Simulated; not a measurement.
# C3H4BFO3: one molecule under many settings

Aim: run C3H4BFO3 under a spread of inputs, and see what each costs and gives.

Program: an electronic-structure code, Gaussian basis. Level of theory: the settings change from run to run. These are calculated values, not measurements.

## Step 1: The relaxed structure

The structure was relaxed beforehand with PBE0-D4 in a triple-zeta def2 set.

12 atoms, charge 0, spin multiplicity 1.

Atoms are counted from 1 here; the program's logs count them from 0.

Bond lengths: O1–B2 1.385 Å, O1–H9 0.957 Å, B2–F3 1.360 Å, B2–O4 1.548 Å, B2–O8 1.548 Å, O4–C5 1.269 Å, C5–C6 1.384 Å, C5–H10 1.091 Å, C6–C7 1.384 Å, C6–H11 1.079 Å, C7–O8 1.269 Å, C7–H12 1.091 Å. Angles: B2–O1–H9 114.2°, O1–B2–F3 114.5°, O1–B2–O4 111.4°, O1–B2–O8 111.4°, F3–B2–O4 106.8°, F3–B2–O8 106.8°, O4–B2–O8 105.4°, B2–O4–C5 121.6°, O4–C5–C6 123.8°, O4–C5–H10 115.3°, C6–C5–H10 120.8°, C5–C6–C7 116.7°, C5–C6–H11 121.4°, C7–C6–H11 121.4°, C6–C7–O8 123.8°, C6–C7–H12 120.8°, O8–C7–H12 115.3°, B2–O8–C7 121.6°.

## Step 2: r2SCAN0/ANO-RCC-VTZP

This run has atoms shaken by 0.03 Å.

Input file in.yaml:

```yaml
crystal:
  periodic: [false, false, false]
  atoms:
    - {symbol: O, position_ang: [-0.576611, 0.554561, 2.360784]}
    - {symbol: B, position_ang: [0.197495, 0.152306, 1.299029]}
    - {symbol: F, position_ang: [1.554261, 0.200150, 1.623918]}
    - {symbol: O, position_ang: [-0.007205, 1.306635, 0.155809]}
    - {symbol: C, position_ang: [0.137430, 0.958305, -1.034350]}
    - {symbol: C, position_ang: [0.212114, -0.384481, -1.545165]}
    - {symbol: C, position_ang: [0.022247, -1.310476, -0.598546]}
    - {symbol: O, position_ang: [-0.114554, -1.129936, 0.659484]}
    - {symbol: H, position_ang: [-1.566433, 0.582355, 2.179331]}
    - {symbol: H, position_ang: [0.109138, 1.812096, -1.752203]}
    - {symbol: H, position_ang: [0.335269, -0.528977, -2.542159]}
    - {symbol: H, position_ang: [-0.139599, -2.322167, -0.828436]}
basis:
  gaussian: {orbitals: ANO-RCC-VTZP}
hamiltonian: {xc: {name: r2SCAN0}}
```

Started as:

```console
dft run in.yaml --threads 4 --pin off --events-out ev --progress --plain --max-ram 11315MiB
```

Log:

```text
Functional definition: r2SCAN0
  name "r2SCAN0"
  cite "Bursch, Neugebauer, Ehlert & Grimme, J. Chem. Phys. 156, 134105 (2022) doi:10.1063/5.0086040"
  cite "Furness, Kaplan, Ning, Perdew & Sun, J. Phys. Chem. Lett. 11, 8208 (2020) doi:10.1021/acs.jpclett.0c02405"
  cite "Furness, Kaplan, Ning, Perdew & Sun, J. Phys. Chem. Lett. 11, 9248 (2020) doi:10.1021/acs.jpclett.0c03077"
  parent r2scan
  parameter a = 0.25
  parameter k0 = 0.174
  parameter k1 = 0.065
  parameter a1 = 4.9479
  exchange = (1 - a)*r2scan_x(k0 = k0, k1 = k1, a1 = a1) + a*exact_x
  correlation = r2scan_c
2014 factors; their error is unknown
mean field evaluation 1: about -12711.4637 eV, gradient 7.1e1 eV
mean field evaluation 2: about -12707.6608 eV, gradient 8.6e1 eV
mean field evaluation 4: about -12719.7120 eV, gradient 3.7e0 eV
mean field evaluation 8: about -12719.7453 eV, gradient 3.4e-1 eV
mean field evaluation 16: about -12719.7555 eV, gradient 1.1e-3 eV
mean field -12719.75548441 eV, -467.4423922922 hartree, gradient 5.8e-5 eV, S^2 0.000000; 0 other end points of the search recorded, 0 dependent functions left out
reference -12719.75550321 eV, -467.4423929831 hartree; 30, 30 occupied and 266, 266 virtual orbitals, 2014 factors
Total energy: -12719.75550321 eV, -467.4423929831 hartree
Relativity: scalar
```

Run time: 15 s. Hardware: 4 threads of Arm Neoverse V1, shared host; peak memory 0.98 GiB.

## Step 3: HSE06/6-31G

Set apart from the defaults: D3(BJ) dispersion.

Input file in.yaml:

```yaml
crystal:
  periodic: [false, false, false]
  atoms:
    - {symbol: O, position_ang: [-0.611266, 0.527255, 2.395067]}
    - {symbol: B, position_ang: [0.199980, 0.255560, 1.306370]}
    - {symbol: F, position_ang: [1.530504, 0.239237, 1.585769]}
    - {symbol: O, position_ang: [-0.006008, 1.291928, 0.174739]}
    - {symbol: C, position_ang: [0.125306, 0.975991, -1.047418]}
    - {symbol: C, position_ang: [0.214067, -0.328768, -1.501293]}
    - {symbol: C, position_ang: [-0.003576, -1.328142, -0.568507]}
    - {symbol: O, position_ang: [-0.140835, -1.116480, 0.675337]}
    - {symbol: H, position_ang: [-1.546626, 0.536965, 2.194007]}
    - {symbol: H, position_ang: [0.117661, 1.812240, -1.748581]}
    - {symbol: H, position_ang: [0.314289, -0.552743, -2.551873]}
    - {symbol: H, position_ang: [-0.116496, -2.368042, -0.879715]}
basis:
  gaussian: {orbitals: 6-31G}
hamiltonian: {xc: {name: HSE06}, dispersion: d3bj}
output: {forces: true}
```

Launched as before.

Log:

```text
Functional definition: HSE06
  name "HSE06"
  cite "Heyd, Scuseria & Ernzerhof, J. Chem. Phys. 118, 8207 (2003) doi:10.1063/1.1564060"
  cite "Krukau, Vydrov, Izmaylov & Scuseria, J. Chem. Phys. 125, 224106 (2006) doi:10.1063/1.2404663"
  cite "Heyd & Scuseria, J. Chem. Phys. 120, 7274 (2004) doi:10.1063/1.1668634"
  cite "Ernzerhof & Perdew, J. Chem. Phys. 109, 3313 (1998) doi:10.1063/1.476928"
  cite "Perdew, Burke & Ernzerhof, Phys. Rev. Lett. 77, 3865 (1996) doi:10.1103/PhysRevLett.77.3865"
  parent pbe
  parameter a = 0.25
  parameter omega = 0.11/bohr
  # The whole range is PBE's own exchange, as in plane waves. The composition of these papers is wPBEh.
  exchange = pbe_x - a*pbe_x_sr(omega) + a*exact_x_sr(omega)
  correlation = pbe_c
935 factors; integrals over basis functions are off by at most 2.5e-4 eV
119 factors; integrals over basis functions are off by at most 2.3e-7 eV
mean field evaluation 1: about -12687.9447 eV, gradient 6.5e1 eV
mean field evaluation 2: about -12680.8609 eV, gradient 9.0e1 eV
mean field evaluation 4: about -12695.3807 eV, gradient 4.9e0 eV
mean field evaluation 8: about -12695.7173 eV, gradient 8.6e-1 eV
mean field evaluation 16: about -12695.7195 eV, gradient 2.9e-4 eV
mean field -12695.71950090 eV, -466.5590861902 hartree, gradient 3.6e-5 eV, S^2 0.000000; 0 other end points of the search recorded, 0 dependent functions left out
the calculation of the forces begins
reference -12695.71952463 eV, -466.5590870625 hartree; 30, 30 occupied and 50, 50 virtual orbitals, 935 factors
Total energy: -12695.89176874 eV, -466.5654169165 hartree
Atom 0 at    -0.611266     0.527255     2.395067 Å, force     0.024537     0.041213     0.204800 eV/Å
Atom 1 at     0.199980     0.255560     1.306370 Å, force    -0.542255     0.176888     0.703239 eV/Å
Atom 2 at     1.530504     0.239237     1.585769 Å, force     1.516295    -0.038719     0.221268 eV/Å
Atom 3 at    -0.006008     1.291928     0.174739 Å, force    -0.329730     0.503485     1.456116 eV/Å
Atom 4 at     0.125306     0.975991    -1.047418 Å, force     0.218183     0.242835    -2.193123 eV/Å
Atom 5 at     0.214067    -0.328768    -1.501293 Å, force    -0.029514    -0.052878    -0.263472 eV/Å
Atom 6 at    -0.003576    -1.328142    -0.568507 Å, force     0.139479    -1.115835    -1.910550 eV/Å
Atom 7 at    -0.140835    -1.116480     0.675337 Å, force    -0.348824     0.154613     1.528399 eV/Å
Atom 8 at    -1.546626     0.536965     2.194007 Å, force    -0.709145     0.076263     0.177718 eV/Å
Atom 9 at     0.117661     1.812240    -1.748581 Å, force     0.012766    -0.083352     0.053645 eV/Å
Atom 10 at     0.314289    -0.552743    -2.551873 Å, force     0.024286    -0.000206     0.005456 eV/Å
Atom 11 at    -0.116496    -2.368042    -0.879715 Å, force     0.023923     0.095694     0.016504 eV/Å
Dipole moment:    -0.527959    -0.250895    -1.347687 e Å
```

It took 1.8 s on 4 threads of Arm Neoverse V1, shared host.

Largest force 2.217 eV/Å, dipole 7.06 D.

## Step 4: r2SCAN50/ANO-RCC-VTZP

Set apart from the defaults: D4 dispersion, high accuracy, the search for lower states set to light.

in.yaml, as its differences from that of step 3:

```diff
@@ -16,4 +16,6 @@
 basis:
-  gaussian: {orbitals: 6-31G}
-hamiltonian: {xc: {name: HSE06}, dispersion: d3bj}
+  gaussian: {orbitals: ANO-RCC-VTZP}
+hamiltonian: {xc: {name: r2SCAN50}, dispersion: d4}
+accuracy: high
+scf: {lower_state_search: light}
 output: {forces: true}
```

The command is unchanged.

Log:

```text
Functional definition: r2SCAN50
  name "r2SCAN50"
  cite "Bursch, Neugebauer, Ehlert & Grimme, J. Chem. Phys. 156, 134105 (2022) doi:10.1063/5.0086040"
  cite "Furness, Kaplan, Ning, Perdew & Sun, J. Phys. Chem. Lett. 11, 8208 (2020) doi:10.1021/acs.jpclett.0c02405"
  cite "Furness, Kaplan, Ning, Perdew & Sun, J. Phys. Chem. Lett. 11, 9248 (2020) doi:10.1021/acs.jpclett.0c03077"
  parent r2scan
  parameter a = 0.5
  parameter k0 = 0.174
  parameter k1 = 0.065
  parameter a1 = 4.9479
  exchange = (1 - a)*r2scan_x(k0 = k0, k1 = k1, a1 = a1) + a*exact_x
  correlation = r2scan_c
5810 factors; integrals over basis functions are off by at most 3.5e-9 eV
mean field evaluation 1: about -12711.3670 eV, gradient 6.4e1 eV
mean field evaluation 2: about -12712.2580 eV, gradient 6.1e1 eV
mean field evaluation 4: about -12717.8625 eV, gradient 2.9e0 eV
mean field evaluation 8: about -12718.5491 eV, gradient 8.5e-1 eV
mean field evaluation 16: about -12718.5502 eV, gradient 4.7e-4 eV
mean field -12718.55021066 eV, -467.3980992987 hartree, gradient 7.5e-9 eV, S^2 0.000000; 0 other end points of the search recorded, 0 dependent functions left out
the calculation of the forces begins
reference -12718.55021187 eV, -467.3980993434 hartree; 30, 30 occupied and 266, 266 virtual orbitals, 5810 factors
Total energy: -12718.64389147 eV, -467.4015420049 hartree
Relativity: scalar
Atom 0 at    -0.611266     0.527255     2.395067 Å, force    -0.356724    -0.107435    -0.609217 eV/Å
Atom 1 at     0.199980     0.255560     1.306370 Å, force     0.174906     0.009272     0.091134 eV/Å
Atom 2 at     1.530504     0.239237     1.585769 Å, force    -0.654536     0.003904    -0.157492 eV/Å
Atom 3 at    -0.006008     1.291928     0.174739 Å, force     0.130881    -0.588257    -0.628087 eV/Å
Atom 4 at     0.125306     0.975991    -1.047418 Å, force    -0.069250     0.014186     0.576363 eV/Å
Atom 5 at     0.214067    -0.328768    -1.501293 Å, force    -0.075870     0.026933     0.108656 eV/Å
Atom 6 at    -0.003576    -1.328142    -0.568507 Å, force    -0.060608     0.223727     0.532593 eV/Å
Atom 7 at    -0.140835    -1.116480     0.675337 Å, force     0.179865     0.272417    -0.806827 eV/Å
Atom 8 at    -1.546626     0.536965     2.194007 Å, force     0.704519    -0.009082     0.142378 eV/Å
Atom 9 at     0.117661     1.812240    -1.748581 Å, force     0.012274    -0.303270     0.258623 eV/Å
Atom 10 at     0.314289    -0.552743    -2.551873 Å, force    -0.037097     0.079970     0.374709 eV/Å
Atom 11 at    -0.116496    -2.368042    -0.879715 Å, force     0.051640     0.377635     0.117167 eV/Å
Dipole moment:    -0.459017    -0.232363    -1.240299 e Å
```

It took 6.9 min on 4 threads of Arm Neoverse V1, shared host; peak memory 4 GiB.

Largest force 0.870 eV/Å, dipole 6.45 D.

## Step 5: PBE0/6-31G

This run has D4 dispersion.

in.yaml, as its differences from that of step 4:

```diff
@@ -16,6 +16,4 @@
 basis:
-  gaussian: {orbitals: ANO-RCC-VTZP}
-hamiltonian: {xc: {name: r2SCAN50}, dispersion: d4}
-accuracy: high
-scf: {lower_state_search: light}
+  gaussian: {orbitals: 6-31G}
+hamiltonian: {xc: {name: PBE0}, dispersion: d4}
 output: {forces: true}
```

Same command.

Log:

```text
Functional definition: PBE0
  name "PBE0"
  cite "Adamo & Barone, J. Chem. Phys. 110, 6158 (1999) doi:10.1063/1.478522"
  cite "Perdew, Burke & Ernzerhof, Phys. Rev. Lett. 77, 3865 (1996) doi:10.1103/PhysRevLett.77.3865"
  parent pbe
  parameter a = 0.25
  parameter kappa = 0.804
  parameter beta = 0.06672455060314922
  exchange = (1 - a)*pbe_x(kappa = kappa, mu = beta*pi^2/3) + a*exact_x
  correlation = pbe_c(beta = beta)
935 factors; integrals over basis functions are off by at most 2.5e-4 eV
mean field evaluation 1: about -12688.6924 eV, gradient 6.4e1 eV
mean field evaluation 2: about -12683.3910 eV, gradient 8.5e1 eV
mean field evaluation 4: about -12695.9720 eV, gradient 4.2e0 eV
mean field evaluation 8: about -12696.2988 eV, gradient 2.8e-1 eV
mean field evaluation 16: about -12696.2989 eV, gradient 3.1e-4 eV
mean field -12696.29888030 eV, -466.5803779905 hartree, gradient 1.1e-5 eV, S^2 0.000000; 0 other end points of the search recorded, 0 dependent functions left out
the calculation of the forces begins
reference -12696.29889812 eV, -466.5803786453 hartree; 30, 30 occupied and 50, 50 virtual orbitals, 935 factors
Total energy: -12696.54317044 eV, -466.5893554877 hartree
Atom 0 at    -0.611266     0.527255     2.395067 Å, force     0.021475     0.038758     0.192197 eV/Å
Atom 1 at     0.199980     0.255560     1.306370 Å, force    -0.543076     0.177405     0.705499 eV/Å
Atom 2 at     1.530504     0.239237     1.585769 Å, force     1.514596    -0.039762     0.215796 eV/Å
Atom 3 at    -0.006008     1.291928     0.174739 Å, force    -0.329453     0.490175     1.438501 eV/Å
Atom 4 at     0.125306     0.975991    -1.047418 Å, force     0.218005     0.233257    -2.178588 eV/Å
Atom 5 at     0.214067    -0.328768    -1.501293 Å, force    -0.032774    -0.049312    -0.247172 eV/Å
Atom 6 at    -0.003576    -1.328142    -0.568507 Å, force     0.140643    -1.101307    -1.901033 eV/Å
Atom 7 at    -0.140835    -1.116480     0.675337 Å, force    -0.347516     0.159718     1.506964 eV/Å
Atom 8 at    -1.546626     0.536965     2.194007 Å, force    -0.704089     0.076751     0.181407 eV/Å
Atom 9 at     0.117661     1.812240    -1.748581 Å, force     0.013230    -0.088127     0.057531 eV/Å
Atom 10 at     0.314289    -0.552743    -2.551873 Å, force     0.023974     0.000905     0.010716 eV/Å
Atom 11 at    -0.116496    -2.368042    -0.879715 Å, force     0.024986     0.101539     0.018182 eV/Å
Dipole moment:    -0.528513    -0.251170    -1.349158 e Å
```

It took 1.6 s on 4 threads of Arm Neoverse V1, shared host.

Largest force 2.202 eV/Å, dipole 7.06 D.

## Step 6: revPBE/6-31++G**

This run has a point charge of 1.00 e beside it, D4 dispersion, high accuracy.

in.yaml, as its differences from that of step 5:

```diff
@@ -16,4 +16,5 @@
 basis:
-  gaussian: {orbitals: 6-31G}
-hamiltonian: {xc: {name: PBE0}, dispersion: d4}
+  gaussian: {orbitals: "6-31++G**", point_charges: [{charge: 1.00, position_ang: [4.644, 0.431, 0.168]}]}
+hamiltonian: {xc: {name: revPBE}, dispersion: d4}
+accuracy: high
 output: {forces: true}
```

The command is unchanged.

Log:

```text
Functional definition: revPBE
  name "revPBE"
  cite "Zhang & Yang, Phys. Rev. Lett. 80, 890 (1998) doi:10.1103/PhysRevLett.80.890"
  cite "Perdew, Burke & Ernzerhof, Phys. Rev. Lett. 77, 3865 (1996) doi:10.1103/PhysRevLett.77.3865"
  parameter kappa = 1.245
  parameter beta = 0.06672455060314922
  exchange = pbe_x(kappa = kappa, mu = beta*pi^2/3)
  correlation = pbe_c(beta = beta)
3718 factors; integrals over basis functions are off by at most 3.6e-9 eV
mean field evaluation 1: about -12696.4609 eV, gradient 8.7e1 eV
mean field evaluation 2: about -12617.3150 eV, gradient 1.8e2 eV
mean field evaluation 4: about -12710.6977 eV, gradient 1.6e1 eV
mean field evaluation 8: about -12711.2697 eV, gradient 7.1e-1 eV
mean field evaluation 16: about -12711.2581 eV, gradient 1.5e-3 eV
mean field -12711.25812458 eV, -467.1301200780 hartree, gradient 4.5e-8 eV, S^2 0.000000; 0 other end points of the search recorded, 0 dependent functions left out
the calculation of the forces begins
reference -12711.25813441 eV, -467.1301204393 hartree; 30, 30 occupied and 146, 146 virtual orbitals, 3718 factors
Total energy: -12712.24431880 eV, -467.1663620471 hartree
Atom 0 at    -0.611266     0.527255     2.395067 Å, force     0.598373     0.078113     0.454356 eV/Å
Atom 1 at     0.199980     0.255560     1.306370 Å, force    -1.697873     0.020774    -0.110552 eV/Å
Atom 2 at     1.530504     0.239237     1.585769 Å, force     1.993839     0.000223     0.179042 eV/Å
Atom 3 at    -0.006008     1.291928     0.174739 Å, force    -0.063123     0.790573     1.315666 eV/Å
Atom 4 at     0.125306     0.975991    -1.047418 Å, force     0.058144     0.280205    -1.237724 eV/Å
Atom 5 at     0.214067    -0.328768    -1.501293 Å, force     0.344637    -0.045909    -0.543906 eV/Å
Atom 6 at    -0.003576    -1.328142    -0.568507 Å, force    -0.012416    -0.846421    -0.856292 eV/Å
Atom 7 at    -0.140835    -1.116480     0.675337 Å, force    -0.115343    -0.152036     1.410004 eV/Å
Atom 8 at    -1.546626     0.536965     2.194007 Å, force    -0.682190     0.013953    -0.085208 eV/Å
Atom 9 at     0.117661     1.812240    -1.748581 Å, force    -0.061192     0.287004    -0.240944 eV/Å
Atom 10 at     0.314289    -0.552743    -2.551873 Å, force    -0.032466    -0.082495    -0.391095 eV/Å
Atom 11 at    -0.116496    -2.368042    -0.879715 Å, force    -0.085028    -0.338529    -0.098380 eV/Å
Dipole moment:    -0.724938    -0.249773    -1.135401 e Å
```

It took 12 s on 4 threads of Arm Neoverse V1, shared host; peak memory 0.88 GiB.

Largest force 2.002 eV/Å, dipole 6.58 D.

## Step 7: HSE06/aug-cc-pVDZ

Options: D3(BJ) dispersion, high accuracy.

in.yaml, as its differences from that of step 6:

```diff
@@ -16,4 +16,4 @@
 basis:
-  gaussian: {orbitals: "6-31++G**", point_charges: [{charge: 1.00, position_ang: [4.644, 0.431, 0.168]}]}
-hamiltonian: {xc: {name: revPBE}, dispersion: d4}
+  gaussian: {orbitals: aug-cc-pVDZ}
+hamiltonian: {xc: {name: HSE06}, dispersion: d3bj}
 accuracy: high
```

The command is unchanged.

Log:

```text
Functional definition: HSE06
  name "HSE06"
  cite "Heyd, Scuseria & Ernzerhof, J. Chem. Phys. 118, 8207 (2003) doi:10.1063/1.1564060"
  cite "Krukau, Vydrov, Izmaylov & Scuseria, J. Chem. Phys. 125, 224106 (2006) doi:10.1063/1.2404663"
  cite "Heyd & Scuseria, J. Chem. Phys. 120, 7274 (2004) doi:10.1063/1.1668634"
  cite "Ernzerhof & Perdew, J. Chem. Phys. 109, 3313 (1998) doi:10.1063/1.476928"
  cite "Perdew, Burke & Ernzerhof, Phys. Rev. Lett. 77, 3865 (1996) doi:10.1103/PhysRevLett.77.3865"
  parent pbe
  parameter a = 0.25
  parameter omega = 0.11/bohr
  # The whole range is PBE's own exchange, as in plane waves. The composition of these papers is wPBEh.
  exchange = pbe_x - a*pbe_x_sr(omega) + a*exact_x_sr(omega)
  correlation = pbe_c
4340 factors; integrals over basis functions are off by at most 3.1e-9 eV
178 factors; integrals over basis functions are off by at most 1.2e-9 eV
mean field evaluation 1: about -12690.6885 eV, gradient 7.6e1 eV
mean field evaluation 2: about -12680.9976 eV, gradient 1.0e2 eV
mean field evaluation 4: about -12701.3447 eV, gradient 6.2e0 eV
mean field evaluation 8: about -12701.6695 eV, gradient 1.0e0 eV
mean field evaluation 16: about -12701.6714 eV, gradient 3.3e-4 eV
mean field -12701.67135517 eV, -466.7778128005 hartree, gradient 4.2e-8 eV, S^2 0.000000; 0 other end points of the search recorded, 0 dependent functions left out
the calculation of the forces begins
reference -12701.67136654 eV, -466.7778132184 hartree; 30, 30 occupied and 190, 190 virtual orbitals, 4340 factors
Total energy: -12701.84361065 eV, -466.7841430724 hartree
Atom 0 at    -0.611266     0.527255     2.395067 Å, force     0.020529     0.040044     0.198294 eV/Å
Atom 1 at     0.199980     0.255560     1.306370 Å, force    -0.457127    -0.017949    -0.209539 eV/Å
Atom 2 at     1.530504     0.239237     1.585769 Å, force     0.523814    -0.006034     0.111537 eV/Å
Atom 3 at    -0.006008     1.291928     0.174739 Å, force    -0.056596     0.236756     0.376088 eV/Å
Atom 4 at     0.125306     0.975991    -1.047418 Å, force     0.045585     0.040063    -0.174490 eV/Å
Atom 5 at     0.214067    -0.328768    -1.501293 Å, force     0.046808    -0.025366    -0.110781 eV/Å
Atom 6 at    -0.003576    -1.328142    -0.568507 Å, force     0.034540    -0.110601    -0.143028 eV/Å
Atom 7 at    -0.140835    -1.116480     0.675337 Å, force    -0.072574    -0.060613     0.437717 eV/Å
Atom 8 at    -1.546626     0.536965     2.194007 Å, force    -0.078432    -0.005310    -0.046950 eV/Å
Atom 9 at     0.117661     1.812240    -1.748581 Å, force    -0.005110     0.165297    -0.135450 eV/Å
Atom 10 at     0.314289    -0.552743    -2.551873 Å, force     0.023332    -0.052177    -0.244797 eV/Å
Atom 11 at    -0.116496    -2.368042    -0.879715 Å, force    -0.024770    -0.204108    -0.058601 eV/Å
Dipole moment:    -0.438094    -0.217688    -1.164098 e Å
```

It took 22 s on 4 threads of Arm Neoverse V1, shared host; peak memory 1.8 GiB.

Largest force 0.536 eV/Å, dipole 6.07 D.

(Part 1 of 2 ends here.)
